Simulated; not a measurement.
# TiO2: In on a Ti site, part 2 of 3

What does In on a Ti site do to the electrons of TiO2 (P1 host)? The defect is relaxed in a supercell and its densities are compared with the perfect crystal's.

DFT PBE, scalar-relativistic, plane waves, PAW. Earlier steps stand in the parts before.

### 4 The neutral defect

The input, input.yaml:

```yaml
crystal:
  lattice:
    - [8.904794, 0.0, 0.0]
    - [0.000416, 9.415214, 0.0]
    - [1.48357, 0.242353, 7.083465]
  atoms:
    - { symbol: In, position: [0.2176249043, 0.2516475435, 0.7014758836], spin: 0.2 }
    - { symbol: Ti, position: [0.2212041884, 0.7552785283, 0.6831312332] }
    - { symbol: Ti, position: [0.5567539165, 0.274378975, 0.6759462727] }
    - { symbol: Ti, position: [0.5540895042, 0.7572248457, 0.684543279] }
    - { symbol: Ti, position: [0.8870541555, 0.2742109672, 0.6770034088] }
    - { symbol: Ti, position: [0.8868431189, 0.7516028506, 0.6853355401] }
    - { symbol: Ti, position: [0.1150243515, 0.2384534768, 0.3175754539] }
    - { symbol: Ti, position: [0.1143118438, 0.7466913153, 0.3235844567] }
    - { symbol: Ti, position: [0.4481618082, 0.2357849058, 0.3179813495] }
    - { symbol: Ti, position: [0.4506618286, 0.7475998514, 0.3187971315] }
    - { symbol: Ti, position: [0.7828412068, 0.2261421936, 0.3139232813] }
    - { symbol: Ti, position: [0.7798938452, 0.7479081053, 0.3197824798] }
    - { symbol: Ti, position: [0.0034374561, -0.0040779467, -0.0094097353] }
    - { symbol: Ti, position: [8.2579e-06, 0.5011240931, 0.0147061825] }
    - { symbol: Ti, position: [0.3360406873, 0.0030527383, 0.000431659] }
    - { symbol: Ti, position: [0.3318652057, 0.5029843521, 0.0106926803] }
    - { symbol: Ti, position: [0.6703842447, 0.0059995292, -0.0175085339] }
    - { symbol: Ti, position: [0.6658704409, 0.4986179692, 0.0129441219] }
    - { symbol: O, position: [0.1869971692, 0.41843816, 0.8866628218], spin: 0.2 }
    - { symbol: O, position: [0.1914757286, 0.9091324667, 0.8689714087] }
    - { symbol: O, position: [0.5216176911, 0.4120344136, 0.8733422641] }
    - { symbol: O, position: [0.5241481248, 0.9030208224, 0.8744503673] }
    - { symbol: O, position: [0.8571680106, 0.4120927677, 0.8722660648] }
    - { symbol: O, position: [0.8533994279, 0.9014514626, 0.8734057586] }
    - { symbol: O, position: [0.0686179132, 0.3568843914, 0.5348758137], spin: 0.2 }
    - { symbol: O, position: [0.0759167724, 0.8529455596, 0.5522327073] }
    - { symbol: O, position: [0.4223365348, 0.3562495749, 0.5359459126], spin: 0.2 }
    - { symbol: O, position: [0.410342122, 0.8534208025, 0.5506364033] }
    - { symbol: O, position: [0.7444733859, 0.3565987636, 0.5430023306] }
    - { symbol: O, position: [0.7431429884, 0.8527803705, 0.5510328211] }
    - { symbol: O, position: [0.3045970658, 0.3461758061, 0.1934004471] }
    - { symbol: O, position: [0.3017994463, 0.8481054044, 0.1984710921] }
    - { symbol: O, position: [0.6380688671, 0.3422938993, 0.1889402691] }
    - { symbol: O, position: [0.6354964, 0.8471268672, 0.1972605678] }
    - { symbol: O, position: [0.965894296, 0.3441051457, 0.1918878472] }
    - { symbol: O, position: [0.9687872552, 0.8477297785, 0.1975108489] }
    - { symbol: O, position: [0.0091203081, 0.1464204714, 0.8088998856], spin: 0.2 }
    - { symbol: O, position: [0.0336477422, 0.6552557148, 0.8100577831] }
    - { symbol: O, position: [0.3900283283, 0.1478245672, 0.8112284759], spin: 0.2 }
    - { symbol: O, position: [0.366850008, 0.6559143724, 0.8096187228] }
    - { symbol: O, position: [0.7017125218, 0.1563619604, 0.8022809482] }
    - { symbol: O, position: [0.7000554859, 0.6516068546, 0.8062299202] }
    - { symbol: O, position: [0.2612003044, 0.1410954283, 0.434056633], spin: 0.2 }
    - { symbol: O, position: [0.2590837278, 0.6492151419, 0.4558973215] }
    - { symbol: O, position: [0.5951535086, 0.1457339972, 0.4505298166] }
    - { symbol: O, position: [0.5925076435, 0.6492568169, 0.4543867657] }
    - { symbol: O, position: [0.9259775832, 0.1452594438, 0.4478314105] }
    - { symbol: O, position: [0.925801171, 0.648651657, 0.4546921004] }
    - { symbol: O, position: [0.1466849818, 0.0961406395, 0.1159915175] }
    - { symbol: O, position: [0.1451295349, 0.5962385939, 0.1380644913] }
    - { symbol: O, position: [0.4845085, 0.08894913, 0.1288811714] }
    - { symbol: O, position: [0.481422577, 0.5946534652, 0.1349393366] }
    - { symbol: O, position: [0.8116062965, 0.0873335832, 0.1289628892] }
    - { symbol: O, position: [0.8101634423, 0.5947641284, 0.1347233666] }
magnetization:
  spin_polarized: true
basis:
  ecutwfc: 420
  fft_grid_basis: typed
kpoints:
  mp_grid: { grid: [2, 1, 2] }
hamiltonian:
  xc: pbe
  pseudopotentials: { kind: paw }
scf:
  occupations: { method: gaussian, width: 0.05 }
output:
  forces: true
  stress: false
  eigenvalues: true
  bader: true
  write_density: true
  volumetric_format: npy
  populations: true
```

On the command line:

```sh
$ dft run input.yaml --threads 8 --pin off --max-ram 16384MiB --backend cpu --events-out ev --progress --plain --runs-dir out
```

Standard output:

```text
Warning: RAYON_NUM_THREADS=8 ignored (pool sized by the plan → 8); use --threads N
[... 10 set-up lines as earlier in the session ...]
Crystal: 54 atoms, lattice volume = 593.882 Å³
Basis set: ecut = 420 eV, 11597 PW (Γ), exchange–correlation on 120×128×100 points (8 copies of the dense FFT grid, shifted against one another)
Bands: 272, of which v1, the nominal top of the filled ones, is band 217 counted from 1 (216 counted from 0)
[... 2 set-up lines as earlier in the session ...]
Magnetic group: BNS 1.1 (UNI 1), of the structure as read, at distance tolerance 8.4e-5 Å
k-points: 4
[... 7 set-up lines as earlier in the session ...]
Initial density: superposition of atomic densities (chi_scale 0.1, normalization cell, long waves kept (reshape's long-wave potential 0.10 eV rms))
Starting moments: Σ|m| = 1.4 μB on 7 of 54 sites
[... 2 set-up lines as earlier in the session ...]
SCF iter   1: F=—  HF=-68581.693840 eV  |F-HF|=—  |Δ(HF+E_count)|=         —  Δρ=3.34e-2 (↑3.32e-2 ↓3.34e-2)  dr2=3.45e1  dr2_m=5.53e-2  M=1.000 μB ∫|m|=1.196 μB  β_m=0.30  ethr=3.10e-3  ⟨swp⟩=5.0  Hψ=8226  notcnv=0
Mixer restart at iter 1: flushing history
preconditioner: auto → Kerker (q_TF=auto, 2.588 Å⁻¹)  [metal: Δε(μ)=0.012 eV  Ē_g=9.781 eV  σ=0.050 eV  W_gap=0.14  n_scr=172 (ndim 8)  ℏωp=26.3 eV  f_vac=0.002  D(μ)=15.41/eV (n_scr^D=104)]
spin=Collinear: Kerker preconditioning applied to the charge; magnetization (m = ρ↑ − ρ↓) channel mixes plain (no charge-response kernel on spin).
SCF iter   2: F=—  HF=-68579.201796 eV  |F-HF|=—  |Δ(HF+E_count)|=    2.49e0  Δρ=2.27e-2 (↑2.23e-2 ↓2.27e-2)  dr2=1.66e1  dr2_m=3.96e-2  M=1.000 μB ∫|m|=1.193 μB  β_m=0.53  ethr=3.10e-3  ⟨swp⟩=2.0  Hψ=2582  notcnv=0  defer=362
[... 1 line left out ...]
spin=Collinear: Resta preconditioning applied to the charge; magnetization (m = ρ↑ − ρ↓) channel mixes plain (no charge-response kernel on spin).
[... 17 lines left out ...]
SCF iter  20: F=—  HF=-68585.550745 eV  |F-HF|=—  |Δ(HF+E_count)|=   6.27e-7  Δρ=5.84e-6 (↑5.65e-6 ↓5.84e-6)  dr2=8.11e-7  dr2_m=1.14e-8  M=0.003 μB ∫|m|=0.005 μB  β_m=0.70  ethr=5.02e-10  ⟨swp⟩=2.0  Hψ=3368  notcnv=0  defer=370
SCF iter  21: F=—  HF=-68585.550745 eV  |F-HF|=—  |Δ(HF+E_count)|=   1.01e-7  Δρ=2.76e-6 (↑2.76e-6 ↓2.67e-6)  dr2=2.28e-7  dr2_m=1.21e-9  M=0.001 μB ∫|m|=0.002 μB  β_m=0.66  ethr=1.87e-10  ⟨swp⟩=2.0  Hψ=3365  notcnv=0  defer=370
SCF iter  22: F=-68585.550745 eV  HF=-68585.550745 eV  |F-HF|=4.22e-10  |Δ(HF+E_count)|=   3.18e-8  Δρ=1.46e-6 (↑1.42e-6 ↓1.46e-6)  dr2=6.16e-8  dr2_m=1.19e-10  M=0.000 μB ∫|m|=0.000 μB  ethr=2.31e-11  ⟨swp⟩=8.8  Hψ=9141  notcnv=0
SCF 1 converged in 22 iterations: F = -68585.550745 eV  dr2 = 6.16e-8
WARN: the starting moments were not kept: the SCF closed with an absolute magnetisation of 4.3e-4 μB, where they sum to 1.4 μB in size (7 sites). That is at most 0.1 of that sum. Measured as dr2_m measures the in/out step, that magnetisation stands 1.2e-8 eV from none, at or under the dr2_threshold of 1.0e-7 eV: it is no larger than a step whose dr2_m would equal this threshold. The system may hold no moment; this SCF shows only that its start led to no more than that. To try another start: raise the starting moments (crystal.atoms[].spin, magnetization.per_species, magnetization.initial_magnetization, or on a non-collinear deck that types none of these the spinor_matrix: blocks that start its atoms; where the total moment is fixed, keep their sum and leave initial_magnetization as it is; typed ones take the place of any that the run laid by itself, positive ones on a crystal's lanthanoids without a Hubbard term where scf.initial_density.shell_occupations: [] is typed) or, if the notice of its spin-set hold's release reads "site moments contracting" or "site moments show no strong build", lengthen the hold (scf.mixing.spin_hold: { on: { confirm: 4 } }). Each may lead to a state that holds a moment. A second SCF, from the converged charge density, with the starting moments and any scf.initial_density.shell_occupations laid on it anew, would have followed, and was not run: the deck does not ask for one (magnetization.retry_lost_moments is false, the default). To let it run, set magnetization.retry_lost_moments: true and run the deck again, where that key's refused combinations let it; where memory then withholds it, that run's warning says so.
SCF converged after 22 iterations
Magnetization: 0.0003 μB (216.5002 up, 216.4998 down)
Absolute magnetization: 0.0004 μB (∫|ρ↑−ρ↓|, with the PAW one-centre terms)
Spin contamination: 0.0000 ħ² per cell (⟨S²⟩ above its minimum at these occupations)
Per-site moments (μB) at R_I (Å): [(3.483487386545478e-7, 0.8583335695377569), (-6.936154346781517e-7, 0.7935738315175925), (-1.665483099429508e-6, 0.7716548769392755), (-1.8641832679165354e-6, 0.8049321615487219), (-2.1447534610233623e-6, 0.7765249618481754), (-2.0307337121468884e-6, 0.79562483523099), (-7.453399775599191e-7, 0.7874338350783583), (-4.823339976941943e-7, 0.7975170881611608), (-1.6406877700656333e-6, 0.7880365561241988), (-1.4162406502530079e-6, 0.7948557711178836), (-2.1432437304681823e-6, 0.7765582500901634), (-1.617794426951323e-6, 0.796136966526851), (-2.392614270233229e-6, 0.7814932963388442), (-2.3364996220361587e-6, 0.7867084024758894), (-1.983980421282206e-6, 0.7795316793183114), (-1.8115372917853459e-6, 0.7856079922181202), (-3.85436005529427e-6, 0.7730458357672194), (-4.232830445870931e-6, 0.7823244696770999), (3.5647098675332456e-6, 0.7856079922181202), (5.288443589754105e-6, 0.7924808344506151), (2.0415058156400696e-5, 0.8000319001053114), (1.8170579310707793e-5, 0.7951959225724804), (2.5111671890893322e-5, 0.7960307576767128), (2.0933809588885698e-5, 0.8012785856637854), (1.8726237205760334e-6, 0.7765249618481754), (1.2277242859346246e-6, 0.7975170881611608), (3.4852170160304593e-6, 0.7716548769392755), (1.8567263398388532e-6, 0.8046304868827108), (6.630066291886872e-7, 0.7837063297419339), (1.8850181165941606e-6, 0.8011676589429133), (6.642264588256555e-6, 0.7963158845686024), (4.040899040818549e-6, 0.8072532499295104), (2.0031169637927835e-5, 0.7823244696770999), (1.7977236152311035e-5, 0.7948557711178836), (1.0575290191859222e-5, 0.7867084024758894), (5.875948612369072e-6, 0.8073545638858733), (1.3610466308253106e-5, 0.7814932963388442), (9.596783398527065e-6, 0.8015996742405012), (1.1196305124088067e-5, 0.7795316793183114), (7.050542160918787e-6, 0.8068020725847843), (1.9298540535428728e-5, 0.7730458357672194), (2.2730255979913353e-5, 0.8006803893467744), (2.0697207109028577e-6, 0.7874338350783583), (2.0969245410414065e-6, 0.7935738315175925), (2.367434188133456e-6, 0.7845632827849361), (3.6547190814049393e-6, 0.8049321615487219), (1.2720696473380296e-6, 0.7828450861237741), (1.5040914659571108e-6, 0.79562483523099), (3.1405741036681936e-6, 0.8022432464652396), (3.0414084230422407e-6, 0.8037422747201733), (1.3670146084435706e-5, 0.8051294575152107), (1.0827470756865474e-5, 0.7992792298602706), (1.672583431104949e-5, 0.7765582500901634), (1.4728145870513727e-5, 0.8004918136990703)]
Free energy (F): -68585.550745 eV
Harris-Foulkes:  -68585.550745 eV  (|F-HF|=4.22e-10)
Internal energy: -68585.535381 eV  (E = F + TS)
E sigma→0 (E₀):  -68585.543063 eV
Entropy (-TS):   -0.015365 eV (-0.285 meV/atom)
Fermi energy:    7.876593 eV
--- Per-component energies (eV) ---
  E_band       = -3667.755997
  E_kinetic    = 11203.076459
  E_local      = -31150.614449  (includes V_loc(G=0)·N_el)
  E_nonlocal   = 2141.569022
  E_hartree    = 12080.337331
  E_xc         = -4551.081177
  E_vxc        = -5592.222769  (∫ρ·V_xc dr)
  E_paw        = -27615.511236  (= ΣΔE_a)
  E_vpaw       = -4430.314066  (= ΣTr[D̂ρ^β])
  E_aug_tail   = 0.091288  (compensation charges beyond the density's cutoff)
  E_ewald      = -30693.402618
  E_smearing   = -0.015365  (= −TS)
  E_closure    = -0.000000  (closes the sum)
  Σ components = -68585.550745   (vs F -68585.550745, Δ=0.00e0)
--- Forces (eV/Å), atoms counted from 1 ---
  atom   1  In    -0.00000800     0.02157602     0.00081151
  atom   2  Ti     0.00070535    -0.01031722    -0.00320226
  atom   3  Ti     0.00613574     0.00977252    -0.00329505
  atom   4  Ti    -0.00052626    -0.01024189     0.00257084
  atom   5  Ti     0.00731999     0.03394829    -0.01226784
  atom   6  Ti     0.00262002    -0.00421332     0.01119078
  atom   7  Ti    -0.00065104     0.00437619    -0.00495476
  atom   8  Ti     0.00615351     0.00707841    -0.00457230
  atom   9  Ti     0.00713748    -0.01159706    -0.01111952
  atom  10  Ti     0.00352491    -0.00498414    -0.00836438
  atom  11  Ti    -0.00815082    -0.00519225     0.00525739
  atom  12  Ti    -0.00284735     0.00806283    -0.00064284
  atom  13  Ti    -0.00713954     0.01511547    -0.01691182
  atom  14  Ti     0.00433724    -0.01111653     0.01054411
  atom  15  Ti    -0.00094854     0.00818565    -0.01274750
  atom  16  Ti    -0.00443071    -0.00849988     0.00759675
  atom  17  Ti    -0.00345707     0.00404086    -0.01437601
  atom  18  Ti     0.00216362     0.00000300     0.01144338
  atom  19  O      0.01029258    -0.00968815    -0.00643599
  atom  20  O      0.00775583     0.00795321     0.00372651
  atom  21  O     -0.00016040    -0.00089850    -0.00267733
  atom  22  O      0.00621831     0.00709015     0.00707003
  atom  23  O     -0.00097511     0.00128420    -0.00419163
  atom  24  O     -0.00686962     0.00648001     0.01118779
  atom  25  O     -0.02001365    -0.01578818     0.01117285
  atom  26  O     -0.00707268     0.00409946    -0.00451536
  atom  27  O      0.00652309    -0.01154641    -0.00355337
  atom  28  O     -0.00092631     0.00213992    -0.00093509
  atom  29  O      0.00500157    -0.00662757     0.01026024
  atom  30  O     -0.00224765     0.00668763    -0.00550313
  atom  31  O     -0.00490834     0.00176797     0.00045249
  atom  32  O      0.00024571    -0.00275229     0.00383191
  atom  33  O     -0.00457026     0.00468169    -0.00153425
  atom  34  O     -0.00168045     0.00005411     0.00851889
  atom  35  O      0.01062110     0.00820316    -0.00027085
  atom  36  O     -0.00027798    -0.00095909     0.00785024
  atom  37  O      0.01742439    -0.01660499     0.01555497
  atom  38  O     -0.00005623     0.00450692    -0.01259637
  atom  39  O     -0.00892421    -0.01811590     0.00676217
  atom  40  O      0.00562383    -0.00092202    -0.00636186
  atom  41  O     -0.00669992    -0.01858331     0.01385505
  atom  42  O     -0.01082913     0.00433226    -0.00819736
  atom  43  O      0.00272843     0.00060642    -0.00342248
  atom  44  O      0.00251157     0.00053620     0.00638122
  atom  45  O     -0.00649316     0.01757949    -0.00618952
  atom  46  O     -0.00125512    -0.00434786     0.00833349
  atom  47  O     -0.00545585     0.01312904    -0.01479370
  atom  48  O     -0.00192060    -0.00507484     0.00985507
  atom  49  O      0.01561233     0.00032034     0.01490432
  atom  50  O     -0.00075398    -0.00861591    -0.00869131
  atom  51  O     -0.01171249     0.00817250     0.01131513
  atom  52  O     -0.00090763    -0.00199757    -0.00150872
  atom  53  O      0.00399646    -0.00698032    -0.00607431
  atom  54  O     -0.00178385    -0.01613948    -0.01054324
  max |Σ_I F_I| component: 2.08e-5 eV/Å
--- Band table (eV; the first three rows and the last of 8) ---
[... 4 lines left out ...]
--- Löwdin populations: 54 sites ---
  site symbol       q [e]    m [muB]
     0     In     11.8988    -0.0000
     1     Ti     10.6571    -0.0000
     2     Ti     10.6493    -0.0000
     3     Ti     10.6546    -0.0000
     4     Ti     10.6495    -0.0000
     5     Ti     10.6571    -0.0000
     6     Ti     10.6328    -0.0000
     7     Ti     10.6567    -0.0000
     8     Ti     10.6375    -0.0000
     9     Ti     10.6519    -0.0000
    10     Ti     10.6668    -0.0000
    11     Ti     10.6537    -0.0000
    12     Ti     10.6275    -0.0000
    13     Ti     10.6249    -0.0000
    14     Ti     10.6243    -0.0000
    15     Ti     10.6235    -0.0000
    16     Ti     10.6322    -0.0000
    17     Ti     10.6322    -0.0000
    18      O      6.6361     0.0000
    19      O      6.6442     0.0000
    20      O      6.6432     0.0000
    21      O      6.6300     0.0000
    22      O      6.6417     0.0000
    23      O      6.6324     0.0000
    24      O      6.6080     0.0000
    25      O      6.6015     0.0000
    26      O      6.6093     0.0000
    27      O      6.5999     0.0000
    28      O      6.5914     0.0000
    29      O      6.6048     0.0000
    30      O      6.6487     0.0000
    31      O      6.6614     0.0000
    32      O      6.6468     0.0000
    33      O      6.6409     0.0000
    34      O      6.6493     0.0000
    35      O      6.6602     0.0000
    36      O      6.6502     0.0000
    37      O      6.6547     0.0000
    38      O      6.6511     0.0000
    39      O      6.6529     0.0000
    40      O      6.6374     0.0000
    41      O      6.6495     0.0000
    42      O      6.6117     0.0000
    43      O      6.5986     0.0000
    44      O      6.5964     0.0000
    45      O      6.6006     0.0000
    46      O      6.5952     0.0000
    47      O      6.6045     0.0000
    48      O      6.6525     0.0000
    49      O      6.6383     0.0000
    50      O      6.6279     0.0000
    51      O      6.6421     0.0000
    52      O      6.6242     0.0000
    53      O      6.6422     0.0000
  spilling = 0.003440 (of n_electrons = 433.000000)
--- Bader charges: 54 sites ---
  site symbol  charge [e]  shift [e]    m [muB]
     0     In      1.9172     0.0027     0.0000
     1     Ti      2.2492     0.0039     0.0000
     2     Ti      2.2439     0.0044     0.0000
     3     Ti      2.2515     0.0039     0.0000
     4     Ti      2.2434     0.0043     0.0000
     5     Ti      2.2498     0.0039     0.0000
     6     Ti      2.2537     0.0039     0.0000
     7     Ti      2.2514     0.0040     0.0000
     8     Ti      2.2536     0.0039     0.0000
     9     Ti      2.2505     0.0039     0.0000
    10     Ti      2.2431     0.0043     0.0000
    11     Ti      2.2498     0.0039     0.0000
    12     Ti      2.2823     0.0042     0.0000
    13     Ti      2.2835     0.0041     0.0000
    14     Ti      2.2822     0.0041     0.0000
    15     Ti      2.2851     0.0041     0.0000
    16     Ti      2.2796     0.0043     0.0000
    17     Ti      2.2836     0.0040     0.0000
    18      O     -1.1308     0.0028     0.0000
    19      O     -1.1462     0.0019     0.0000
    20      O     -1.1366     0.0017     0.0000
    21      O     -1.1232     0.0019     0.0000
    22      O     -1.1350     0.0017     0.0000
    23      O     -1.1251     0.0019     0.0000
    24      O     -1.0940     0.0024     0.0000
    25      O     -1.0950     0.0020     0.0000
    26      O     -1.0945     0.0024     0.0000
    27      O     -1.0933     0.0020     0.0000
    28      O     -1.0953     0.0024     0.0000
    29      O     -1.0960     0.0019     0.0000
    30      O     -1.1408     0.0018     0.0000
    31      O     -1.1518     0.0017     0.0000
    32      O     -1.1326     0.0018     0.0000
    33      O     -1.1201     0.0018     0.0000
    34      O     -1.1380     0.0018     0.0000
    35      O     -1.1502     0.0017     0.0000
    36      O     -1.1251     0.0025     0.0000
    37      O     -1.1429     0.0017     0.0000
    38      O     -1.1268     0.0025     0.0000
    39      O     -1.1423     0.0017     0.0000
    40      O     -1.1199     0.0019     0.0000
    41      O     -1.1308     0.0017     0.0000
    42      O     -1.0970     0.0022     0.0000
    43      O     -1.0922     0.0020     0.0000
    44      O     -1.0908     0.0021     0.0000
    45      O     -1.0913     0.0020     0.0000
    46      O     -1.0898     0.0021     0.0000
    47      O     -1.0956     0.0020     0.0000
    48      O     -1.1544     0.0017     0.0000
    49      O     -1.1370     0.0020     0.0000
    50      O     -1.1231     0.0019     0.0000
    51      O     -1.1375     0.0019     0.0000
    52      O     -1.1223     0.0022     0.0000
    53      O     -1.1361     0.0018     0.0000
  estimated error of the sums over rays = 6.4e-4 e
```

It took 79 s on 8 threads of Intel Xeon Platinum 8488C (Sapphire Rapids), shared host; peak memory 5.1 GiB.

Density of the defect cell less that of the perfect one in a lattice plane of the grid's cell (edges 8.90 and 9.42 Å, at 0.683 of the third edge), which holds In and Ti.

Values in e/Å³, 12 rows by 12 columns:
```
 0.00  0.01  0.00  0.00  0.00  0.01  0.00  0.00  0.00  0.01  0.00 -0.01
 0.00  0.02 -0.19 -0.37 -0.01  0.00 -0.12 -0.24  0.00  0.00 -0.28 -0.62
 0.00  0.00  0.07  0.17  0.00  0.00  0.06  0.10  0.00  0.00  0.22  0.14
-0.02 -0.04  0.07  0.18 -0.02 -0.04  0.04  0.10  0.01  0.00  0.16  0.33
-0.01 -0.01  0.00  0.00 -0.01 -0.02  0.00  0.00  0.01  0.01  0.01  0.00
 0.00  0.00  0.00  0.00  0.00  0.00  0.00  0.00  0.00  0.00  0.00  0.01
 0.00 -0.04 -0.03 -0.02 -0.03 -0.02  0.01  0.01  0.00  0.00  0.01  0.02
-0.04 -0.13 -0.13 -0.48 -0.08 -0.09  0.62  1.52  0.00 -0.04  0.79  1.36
-0.05  0.01 -0.42  0.47  0.09 -0.04 -0.98 -0.71 -0.01  0.00 -0.54 -0.96
 0.07 -0.15  0.27  0.45 -0.12 -0.03 -0.09 -0.27  0.01  0.04 -0.12 -0.24
 0.05 -0.02  0.00  0.00 -0.03  0.02  0.01  0.00  0.00  0.00  0.00  0.01
 0.00  0.00  0.00  0.00  0.00  0.00  0.00  0.00  0.00  0.00  0.00  0.00
```
Columns run along the first of these edges and rows up along the second, over one cell in 12 and 12 even steps from the bottom left corner. Atoms in the plane (fractional): In at (0.22, 0.25), Ti at (0.22, 0.76), Ti at (0.56, 0.27), Ti at (0.55, 0.76), Ti at (0.89, 0.27), Ti at (0.89, 0.75).

(Part 2 of 3 ends here.)
